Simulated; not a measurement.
# Zr7Pt10: a trial structure relaxed, part 2 of 2

Aim: relax Zr7Pt10 from this start, structure listed in a database for this formula (Cmce, No. 64), and see where it ends.

DFT PBE, scalar-relativistic, plane waves, PAW. The steps go on from the part before.

## (3) Full relaxation

Input file input.yaml:

```yaml
crystal:
  lattice:
    - [6.61261876, -4.82932797, 0.0]
    - [6.61261876, 4.82932797, 0.0]
    - [0.0, 0.0, 9.64726683]
  atoms:
    - { symbol: Zr, position: [0.31042412, 0.31042412, 0.0] }
    - { symbol: Zr, position: [0.68957588, 0.68957588, 0.0] }
    - { symbol: Zr, position: [0.18957588, 0.18957588, 0.5] }
    - { symbol: Zr, position: [0.81042412, 0.81042412, 0.5] }
    - { symbol: Zr, position: [0.0, 0.0, 0.0] }
    - { symbol: Zr, position: [0.5, 0.5, 0.5] }
    - { symbol: Zr, position: [0.99901143, 0.50098857, 0.25] }
    - { symbol: Zr, position: [0.00098857, 0.49901143, 0.75] }
    - { symbol: Zr, position: [0.50098857, 0.99901143, 0.75] }
    - { symbol: Zr, position: [0.49901143, 0.00098857, 0.25] }
    - { symbol: Zr, position: [0.68157079, 0.31842921, 0.18195486] }
    - { symbol: Zr, position: [0.31842921, 0.68157079, 0.81804514] }
    - { symbol: Zr, position: [0.81842921, 0.18157079, 0.68195486] }
    - { symbol: Zr, position: [0.18157079, 0.81842921, 0.31804514] }
    - { symbol: Pt, position: [0.14781624, 0.14415565, 0.20846724] }
    - { symbol: Pt, position: [0.85218376, 0.85584435, 0.79153276] }
    - { symbol: Pt, position: [0.35218376, 0.35584435, 0.70846724] }
    - { symbol: Pt, position: [0.35584435, 0.35218376, 0.29153276] }
    - { symbol: Pt, position: [0.64781624, 0.64415565, 0.29153276] }
    - { symbol: Pt, position: [0.64415565, 0.64781624, 0.70846724] }
    - { symbol: Pt, position: [0.14415565, 0.14781624, 0.79153276] }
    - { symbol: Pt, position: [0.85584435, 0.85218376, 0.20846724] }
    - { symbol: Pt, position: [0.06335925, 0.64453194, 0.99883088] }
    - { symbol: Pt, position: [0.93664075, 0.35546806, 0.00116912] }
    - { symbol: Pt, position: [0.43664075, 0.85546806, 0.49883088] }
    - { symbol: Pt, position: [0.85546806, 0.43664075, 0.50116912] }
    - { symbol: Pt, position: [0.56335925, 0.14453194, 0.50116912] }
    - { symbol: Pt, position: [0.14453194, 0.56335925, 0.49883088] }
    - { symbol: Pt, position: [0.64453194, 0.06335925, 0.00116912] }
    - { symbol: Pt, position: [0.35546806, 0.93664075, 0.99883088] }
    - { symbol: Pt, position: [0.89226974, 0.10773026, 0.39225499] }
    - { symbol: Pt, position: [0.10773026, 0.89226974, 0.60774501] }
    - { symbol: Pt, position: [0.60773026, 0.39226974, 0.89225499] }
    - { symbol: Pt, position: [0.39226974, 0.60773026, 0.10774501] }
basis:
  ecutwfc: 420
kpoints:
  mp_grid: { grid: [6, 6, 4] }
hamiltonian:
  xc: pbe
scf:
  occupations: { method: gaussian, width: 0.1 }
output:
  forces: true
  stress: true
  eigenvalues: true
relax:
  adjacent_minimum: "off"
  f_tol: 0.01
  max_steps: 80
  cell: { stress_tol: 0.05 }
```

On the command line:

```console
$ dft run input.yaml --threads 8 --pin off --max-ram 20480MiB --backend cpu --events-out ev --progress --plain --runs-dir out
```

The program printed:

```text
Warning: RAYON_NUM_THREADS=8 ignored (pool sized by the plan → 8); use --threads N
Engine: dft, aarch64-unknown-linux-gnu
Pseudopotentials: kind: paw
Pseudopotential: Zr, paw, valence charge 12, recommended cutoff 420 eV (normal), Zr.paw
Pseudopotential: Pt, paw, valence charge 18, recommended cutoff 420 eV (normal), Pt.paw
Functional definition: PBE
  parameter kappa = 0.804
  parameter beta = 0.06672455060314922
  exchange = pbe_x(kappa = kappa, mu = beta*pi^2/3)
  correlation = pbe_c(beta = beta)
Crystal: 34 atoms, lattice volume = 616.161 Å³
Basis set: ecut = 420 eV, 12015 PW (Γ), exchange–correlation on 120×120×144 points (8 copies of the dense FFT grid, shifted against one another)
Bands: 317, of which v1, the nominal top of the filled ones, is band 264 counted from 1 (263 counted from 0)
Symmetry: 8 space group operations
Space group: Cmce (ITA 64), of the structure as read, at distance tolerance 8.5e-5 Å
k-points: 39 of 144
Non-local potential: Zr, projectors of the file, l = 0: 3, l = 1: 2, l = 2: 2, l = 3: 2
Non-local potential: Pt, projectors of the file, l = 0: 3, l = 1: 2, l = 2: 2, l = 3: 1
PAW form: soft (Blöchl's): semilocal exchange-correlation on the pseudo side does not see the compensation charge
PAW one-centre angular grid: Zr, 590 points (default); XC on 64 Gauss nodes
PAW one-centre angular grid: Pt, 590 points (default); XC on 64 Gauss nodes
Initial density: superposition of atomic densities (neutral atoms: chi_scale 0, normalization atom), corrected by the library's trained network
Initial wavefunctions: pseudopotential atomic-orbital guess
Functional: x = pbe(κ = 0.804, μ = 0.2195149727645171), c = pbe(β = 0.06672455060314922)
SCF iter   1: F=—  HF=-309071.280919 eV  |F-HF|=—  |Δ(HF+E_count)|=         —  Δρ=5.35e-3  dr2=1.25e-1  ethr=1.77e-3  ⟨swp⟩=5.0  Hψ=35996  notcnv=0  defer=1
preconditioner: auto → Kerker (q_TF=auto, 2.659 Å⁻¹)  [metal: Δε(μ)=0.005 eV  Ē_g=11.404 eV  σ=0.100 eV  W_gap=0.03  n_scr=196 (ndim 8)  ℏωp=27.6 eV  f_vac=0.000  D(μ)=22.11/eV (n_scr^D=184)]
SCF iter   2: F=—  HF=-309071.297058 eV  |F-HF|=—  |Δ(HF+E_count)|=   1.61e-2  Δρ=2.98e-3  dr2=3.99e-2  ethr=2.36e-5  ⟨swp⟩=2.0  Hψ=17889  notcnv=0  defer=29
SCF iter   3: F=—  HF=-309071.296504 eV  |F-HF|=—  |Δ(HF+E_count)|=   5.53e-4  Δρ=4.48e-4  dr2=1.26e-3  ethr=7.55e-6  ⟨swp⟩=2.0  Hψ=15542  notcnv=0  defer=29
SCF iter   4: F=—  HF=-309071.296485 eV  |F-HF|=—  |Δ(HF+E_count)|=   1.89e-5  Δρ=9.48e-5  dr2=6.79e-5  ethr=2.39e-7  ⟨swp⟩=2.1  Hψ=15855  notcnv=0  defer=29
SCF iter   5: F=—  HF=-309071.298255 eV  |F-HF|=—  |Δ(HF+E_count)|=   1.77e-3  Δρ=2.66e-5  dr2=5.14e-6  ethr=1.29e-8  ⟨swp⟩=2.1  Hψ=16085  notcnv=0  defer=29
SCF iter   6: F=—  HF=-309071.298255 eV  |F-HF|=—  |Δ(HF+E_count)|=   9.65e-8  Δρ=6.26e-6  dr2=2.79e-7  ethr=9.74e-10  ⟨swp⟩=2.0  Hψ=15922  notcnv=0  defer=29
SCF iter   7: F=-309071.298255 eV  HF=-309071.298255 eV  |F-HF|=1.15e-8  |Δ(HF+E_count)|=   7.28e-9  Δρ=1.76e-6  dr2=2.87e-8  ethr=1.89e-11  ⟨swp⟩=7.9  Hψ=42384  notcnv=0
SCF 1 converged in 7 iterations: F = -309071.298255 eV  dr2 = 2.87e-8
relax step   1: F+E_penalty+E_count = -309071.29825498 eV  Δ(F+E_penalty+E_count) = +0.000e0 eV  max|allowed force component| = 8.086e-2 eV/Å  Δτ_max = 0.0000 Å  P = +2.585 GPa  Ω = 616.161 Å³  (7 SCF iters, dr2 threshold 1.00e-7 eV, accepted)
[... 14 lines left out ...]
relax step   2: F+E_penalty+E_count = -309070.65983191 eV  Δ(F+E_penalty+E_count) = +6.384e-1 eV  max|allowed force component| = 1.450e-1 eV/Å  Δτ_max = 0.0102 Å  P = -7.432 GPa  Ω = 653.134 Å³  energy of the carried Pulay correction = -1.260e-2 eV  (7 SCF iters, dr2 threshold 3.40e-6 eV, rejected (line search))
[... 14 lines left out ...]
relax step   3: F+E_penalty+E_count = -309071.36333623 eV  Δ(F+E_penalty+E_count) = -6.508e-2 eV  max|allowed force component| = 9.921e-3 eV/Å  Δτ_max = 0.0072 Å  P = -0.218 GPa  Ω = 625.266 Å³  energy of the carried Pulay correction = -3.173e-3 eV  (9 SCF iters, accepted)
[... 12 lines left out ...]
relax step   4: F+E_penalty+E_count = -309071.36421363 eV  Δ(F+E_penalty+E_count) = -8.774e-4 eV  max|allowed force component| = 5.391e-3 eV/Å  Δτ_max = 0.0022 Å  P = -0.003 GPa  Ω = 624.455 Å³  energy of the carried Pulay correction = -2.892e-3 eV  (6 SCF iters, dr2 threshold 1.40e-7 eV, accepted)
[... 16 lines left out ...]
relax step   5: F+E_penalty+E_count = -309071.36705204 eV  Δ(F+E_penalty+E_count) = -2.838e-3 eV  max|allowed force component| = 5.392e-3 eV/Å  Δτ_max = 0.0000 Å  P = -0.004 GPa  Ω = 624.455 Å³  stress off target by 1.87e-2 GPa  SCF on the basis re-selected at this cell (its energy is not comparable with the rows above)  (8 SCF iters)
basis re-selected at this cell: Δ(F+E_penalty+E_count) = -2.838e-3 eV, ΔP = -0.002 GPa vs the last step (what re-selecting the basis moved, of the pressure what is left beyond the Pulay correction that the steps carried, after the strain that the cell walked since its last selection, with what the two solves' SCF thresholds leave and, on support functions, any second-order correction that the steps lacked; it is no measure of the basis error at this ecutwfc). This SCF's stress stands 1.87e-2 GPa from its target on what of the cell is left free (relax.cell.stress_tol is 5.00e-2 GPa) and its largest allowed force component is 5.39e-3 eV/Å (relax.f_tol is 1.00e-2 eV/Å): within both
SCF converged after 8 iterations
Free energy (F): -309071.367052 eV
Harris-Foulkes:  -309071.367052 eV  (|F-HF|=1.16e-10)
Internal energy: -309071.254544 eV  (E = F + TS)
E sigma→0 (E₀):  -309071.310798 eV
Entropy (-TS):   -0.112508 eV (-3.309 meV/atom)
Fermi energy:    18.613378 eV
--- Per-component energies (eV) ---
  E_band       = -4953.227341
  E_kinetic    = 17434.037564
  E_local      = -44868.128265  (includes V_loc(G=0)·N_el)
  E_nonlocal   = 5072.493984
  E_hartree    = 16538.532208
  E_xc         = -7525.396969
  E_vxc        = -8763.795614  (∫ρ·V_xc dr)
  E_paw        = -230431.708964  (= ΣΔE_a)
  E_vpaw       = -6904.903753  (= ΣTr[D̂ρ^β])
  E_aug_tail   = 0.004328  (compensation charges beyond the density's cutoff)
  E_ewald      = -65291.088429
  E_smearing   = -0.112508  (= −TS)
  E_closure    = 0.000000  (closes the sum)
  Σ components = -309071.367052   (vs F -309071.367052, Δ=0.00e0)
--- Forces (eV/Å), atoms counted from 1 ---
  atom   1  Zr    -0.00398650    -0.00000000    -0.00000000
  atom   2  Zr     0.00398650    -0.00000000     0.00000000
  atom   3  Zr     0.00398650    -0.00000000    -0.00000000
  atom   4  Zr    -0.00398650     0.00000000     0.00000000
  atom   5  Zr     0.00000000     0.00000000    -0.00000000
  atom   6  Zr    -0.00000000     0.00000000     0.00000000
  atom   7  Zr     0.00000000    -0.00467999     0.00000000
  atom   8  Zr    -0.00000000     0.00467999    -0.00000000
  atom   9  Zr    -0.00000000     0.00467999     0.00000000
  atom  10  Zr     0.00000000    -0.00467999    -0.00000000
  atom  11  Zr     0.00000000     0.00419426    -0.00286738
  atom  12  Zr    -0.00000000    -0.00419426     0.00286738
  atom  13  Zr    -0.00000000    -0.00419426    -0.00286738
  atom  14  Zr     0.00000000     0.00419426     0.00286738
  atom  15  Pt     0.00298519    -0.00208363     0.00059404
  atom  16  Pt    -0.00298519     0.00208363    -0.00059404
  atom  17  Pt    -0.00298519     0.00208363     0.00059404
  atom  18  Pt    -0.00298519    -0.00208363    -0.00059404
  atom  19  Pt     0.00298519    -0.00208363    -0.00059404
  atom  20  Pt     0.00298519     0.00208363     0.00059404
  atom  21  Pt     0.00298519     0.00208363    -0.00059404
  atom  22  Pt    -0.00298519    -0.00208363     0.00059404
  atom  23  Pt     0.00391060     0.00048631    -0.00539164
  atom  24  Pt    -0.00391060    -0.00048631     0.00539164
  atom  25  Pt    -0.00391060    -0.00048631    -0.00539164
  atom  26  Pt    -0.00391060     0.00048631     0.00539164
  atom  27  Pt     0.00391060     0.00048631     0.00539164
  atom  28  Pt     0.00391060    -0.00048631    -0.00539164
  atom  29  Pt     0.00391060    -0.00048631     0.00539164
  atom  30  Pt    -0.00391060     0.00048631    -0.00539164
  atom  31  Pt    -0.00000000     0.00277413     0.00417986
  atom  32  Pt     0.00000000    -0.00277413    -0.00417986
  atom  33  Pt     0.00000000    -0.00277413     0.00417986
  atom  34  Pt    -0.00000000     0.00277413    -0.00417986
  max |Σ_I F_I| component: 1.56e-17 eV/Å
--- Stress (GPa, compression-positive) ---
       -0.005290       0.000000      -0.000000
        0.000000      -0.018714       0.000000
       -0.000000       0.000000       0.010623
  P = ⅓ Tr σ = -0.0045 GPa (-0.045 kbar)
--- Band table (eV; the first three rows and the last of 39) ---
  k-point 0: bands = ["-79.8774", "-79.8769", "-79.8758", "-79.8758", "-79.8748", "-79.8740", "-79.8725", "-79.8725", "-79.8698", "-79.8698", "-79.8683", "-79.8675", "-79.8665", "-79.8665", "-79.8654", "-79.8649", "-79.6574", "-79.6574", "-79.6553", "-79.6553", "-34.1736", "-34.1659", "-34.1644", "-34.1599", "-34.1596", "-34.1591", "-34.1586", "-34.1582", "-34.1526", "-34.1525", "-34.1521", "-34.1511", "-34.1481", "-34.1413", "-34.1412", "-34.1362", "-34.1333", "-34.1327", "-34.1317", "-34.1299", "-34.1281", "-34.1241", "-34.1237", "-34.1214", "-34.0757", "-34.0750", "-34.0720", "-34.0688", "-34.0643", "-34.0623", "-34.0578", "-34.0574", "-34.0544", "-34.0544", "-34.0529", "-34.0496", "-34.0455", "-34.0452", "-34.0377", "-34.0365", "-34.0355", "-34.0345", "-34.0342", "-34.0327", "-34.0326", "-34.0324", "-34.0272", "-34.0253", "-33.8865", "-33.8851", "-33.8623", "-33.8611", "-33.8576", "-33.8558", "-33.8552", "-33.8534", "-33.8495", "-33.8492", "-33.8233", "-33.8232", "-30.6512", "-30.6479", "-30.6477", "-30.6476", "-30.5704", "-30.5684", "-30.5680", "-30.5666", "-30.3978", "-30.3944", "-30.3925", "-30.3921", "-30.3906", "-30.3894", "-8.7764", "-8.7591", "-8.7437", "-8.7139", "-8.7104", "-8.7022", "-8.6944", "-8.6924", "-8.6918", "-8.6748", "-8.6726", "-8.6721", "-8.6702", "-8.6584", "-8.6492", "-8.6487", "-8.6157", "-8.6043", "-8.6014", "-8.5967", "-8.5571", "-8.5447", "-8.5412", "-8.5259", "-8.4717", "-8.4668", "-8.4667", "-8.4612", "-8.4583", "-8.4578", "-8.4519", "-8.4508", "-8.4469", "-8.4364", "-8.4290", "-8.4192", "-8.4169", "-8.4158", "-8.4142", "-8.4063", "-8.4057", "-8.4008", "10.4532", "12.0864", "12.3783", "12.5892", "12.7826", "12.7958", "12.8617", "13.0054", "13.1065", "13.1671", "13.1900", "13.2039", "13.2189", "13.2278", "13.3052", "13.3060", "13.4591", "13.4642", "13.4768", "13.5200", "13.5860", "13.6831", "13.7725", "13.7899", "13.7998", "13.8012", "13.8239", "13.9722", "14.0062", "14.0190", "14.0400", "14.0507", "14.0785", "14.0812", "14.1370", "14.1391", "14.1712", "14.2213", "14.2436", "14.2559", "14.3173", "14.3183", "14.3824", "14.3836", "14.4183", "14.4204", "14.4379", "14.5245", "14.5681", "14.6134", "14.6164", "14.6503", "14.7166", "14.7215", "14.7524", "14.7717", "14.8049", "14.8271", "14.8319", "14.8414", "14.9014", "14.9247", "15.0299", "15.1308", "15.1555", "15.2007", "15.2131", "15.2633", "15.2729", "15.2977", "15.3117", "15.3474", "15.3962", "15.4988", "15.5038", "15.5517", "15.5707", "15.6822", "15.7013", "15.7456", "15.7954", "15.8112", "15.8295", "15.9122", "15.9211", "16.0293", "16.0815", "16.0996", "16.2403", "16.2730", "16.3507", "16.3740", "16.4283", "16.4763", "16.5261", "16.5268", "16.5306", "16.5728", "16.6316", "16.6398", "16.7273", "16.7495", "16.7809", "16.7843", "16.8657", "16.9095", "16.9139", "16.9406", "16.9444", "17.0231", "17.0445", "17.1025", "17.1592", "17.3016", "17.4172", "17.4400", "17.4476", "17.4950", "17.5239", "17.6321", "17.7683", "17.7844", "18.1532", "18.1734", "18.1820", "18.3404", "18.3833", "18.3928", "18.4414", "18.7005", "18.7391", "18.9224", "19.1010", "19.1506", "19.1571", "19.1697", "19.2857", "19.5230", "19.7431", "19.8234", "19.8718", "19.8844", "19.8965", "20.1573", "20.2304", "20.2407", "20.2727", "20.3419", "20.4359", "20.4420", "20.5429", "20.5848", "20.7504", "20.8305", "20.8612", "20.9362", "20.9455", "20.9715", "20.9725", "21.0715", "21.1350", "21.2378", "21.2879", "21.3136", "21.4065", "21.4118", "21.4637", "21.4696", "21.4731", "21.5486", "21.6470", "21.9056", "21.9142", "21.9581", "22.0126", "22.0333", "22.1578", "22.2021", "22.2058", "22.2425", "22.2672"]
[... 3 lines left out ...]
--- Relaxed structure (4 steps of the walk, 3 accepted, 1 SCFs on fresh bases) ---
  F+E_penalty+E_count = -309071.36705204 eV   max|allowed force component| = 5.392e-3 eV/Å   (the final SCF, on the basis selected at the relaxed cell)
  cell:  # Å, volume = 624.4553 Å³
    - [6.640600362719558, -4.855304471483452, 0.0]
    - [6.640600362719558, 4.855304471483452, 0.0]
    - [0.0, 0.0, 9.683839251286454]
  atoms:
    - { symbol: Zr, position: [0.31049508218110805, 0.31049508218110805, 2.64433852635546e-21] }
    - { symbol: Zr, position: [0.6895049178188922, 0.6895049178188922, 2.64433852635546e-21] }
    - { symbol: Zr, position: [0.189504917818892, 0.189504917818892, 0.5000000000000001] }
    - { symbol: Zr, position: [0.810495082181108, 0.810495082181108, 0.5000000000000001] }
    - { symbol: Zr, position: [-8.471708003851448e-21, 4.734394124163743e-21, 2.64433852635546e-21] }
    - { symbol: Zr, position: [0.5, 0.5, 0.5000000000000001] }
    - { symbol: Zr, position: [0.9994373267400269, 0.5005626732599733, 0.25000000000000006] }
    - { symbol: Zr, position: [0.0005626732599731954, 0.49943732674002683, 0.7500000000000001] }
    - { symbol: Zr, position: [0.5005626732599733, 0.9994373267400269, 0.7500000000000001] }
    - { symbol: Zr, position: [0.49943732674002683, 0.0005626732599731954, 0.25000000000000006] }
    - { symbol: Zr, position: [0.68224538044842, 0.31775461955158, 0.18256880474655202] }
    - { symbol: Zr, position: [0.31775461955158, 0.68224538044842, 0.8174311952534481] }
    - { symbol: Zr, position: [0.8177546195515801, 0.18224538044841987, 0.6825688047465521] }
    - { symbol: Zr, position: [0.18224538044841987, 0.8177546195515801, 0.31743119525344804] }
    - { symbol: Pt, position: [0.14801426842200874, 0.1444445336887715, 0.20837536944068624] }
    - { symbol: Pt, position: [0.8519857315779914, 0.8555554663112287, 0.7916246305593139] }
    - { symbol: Pt, position: [0.35198573157799135, 0.35555546631122853, 0.7083753694406864] }
    - { symbol: Pt, position: [0.35555546631122853, 0.35198573157799135, 0.29162463055931387] }
    - { symbol: Pt, position: [0.6480142684220088, 0.6444445336887715, 0.29162463055931387] }
    - { symbol: Pt, position: [0.6444445336887715, 0.6480142684220088, 0.7083753694406864] }
    - { symbol: Pt, position: [0.1444445336887715, 0.14801426842200874, 0.7916246305593139] }
    - { symbol: Pt, position: [0.8555554663112287, 0.8519857315779914, 0.20837536944068624] }
    - { symbol: Pt, position: [0.06348568666288129, 0.6444306341415407, 0.9991403288610209] }
    - { symbol: Pt, position: [0.9365143133371188, 0.3555693658584595, 0.0008596711389791482] }
    - { symbol: Pt, position: [0.43651431333711865, 0.8555693658584594, 0.49914032886102094] }
    - { symbol: Pt, position: [0.8555693658584594, 0.43651431333711865, 0.5008596711389791] }
    - { symbol: Pt, position: [0.5634856866628812, 0.1444306341415405, 0.5008596711389791] }
    - { symbol: Pt, position: [0.1444306341415405, 0.5634856866628812, 0.49914032886102094] }
    - { symbol: Pt, position: [0.6444306341415407, 0.06348568666288129, 0.0008596711389791482] }
    - { symbol: Pt, position: [0.3555693658584595, 0.9365143133371188, 0.9991403288610209] }
    - { symbol: Pt, position: [0.8926691349077376, 0.10733086509226236, 0.39214883605538947] }
    - { symbol: Pt, position: [0.10733086509226236, 0.8926691349077376, 0.6078511639446108] }
    - { symbol: Pt, position: [0.6073308650922625, 0.39266913490773747, 0.8921488360553896] }
    - { symbol: Pt, position: [0.39266913490773747, 0.6073308650922625, 0.10785116394461064] }
```

Wall time 11 min (8 threads of Arm Neoverse V1, shared host); peak memory 9.9 GiB.

The steps of the relaxation:

```
step  E - E(step 1) (eV/cell)  largest force component (eV/Å)  pressure (GPa)  volume (Å³)
   1                   0.0000                          0.0809            2.59       616.16
   2                   0.6384                          0.1450           -7.43       653.13
   3                  -0.0651                          0.0099           -0.22       625.27
   4                  -0.0660                          0.0054            0.00       624.46
   5                  -0.0688                          0.0054            0.00       624.46
```

Step 1 is the start. Step 5 repeats the geometry before it on a plane-wave basis chosen anew for that cell, so its energy need not be comparable with the rows above. Step 2 was tried and not accepted.

|  | before | after | change |
| --- | --- | --- | --- |
| a (Å) | 8.188 | 8.226 | +0.5 % |
| b (Å) | 8.188 | 8.226 | +0.5 % |
| c (Å) | 9.647 | 9.684 | +0.4 % |
| γ (°) | 72.28 | 72.35 | +0.1 % |
| volume (Å³/atom) | 18.12 | 18.37 | +1.3 % |
| shortest distance (Å) | 2.784 | 2.801 | +0.6 % |
| space group (0.01 Å) | Cmce | Cmce | same |

The run keeps the 8 symmetry operations of the start, so it could not have lowered the symmetry.

## (4) Results

What follows sums up all 2 parts. Changes of volume or cell count from the first structure of part 1.

Formation energies count from the elements, computed with the same settings in runs not shown here.

```
                          quantity                                                                       value
               cell (conventional)  a = 13.281 Å, b = 9.711 Å, c = 9.684 Å, α = 90.00°, β = 90.00°, γ = 90.00°
                       space group                                                               Cmce (No. 64)
                            volume                                                               18.37 Å³/atom
                   gap on the mesh                                                                none (metal)
formation energy from the elements                                                              -1.096 eV/atom
```

**Reading.** The space group stayed Cmce, and from the first guess the volume went from 18.12 to 18.37 Å³/atom. With -1.10 eV/atom it lies under the elements, which doesn't yet make it stable against other compounds of them. Spin-orbit coupling is left out for Pt.
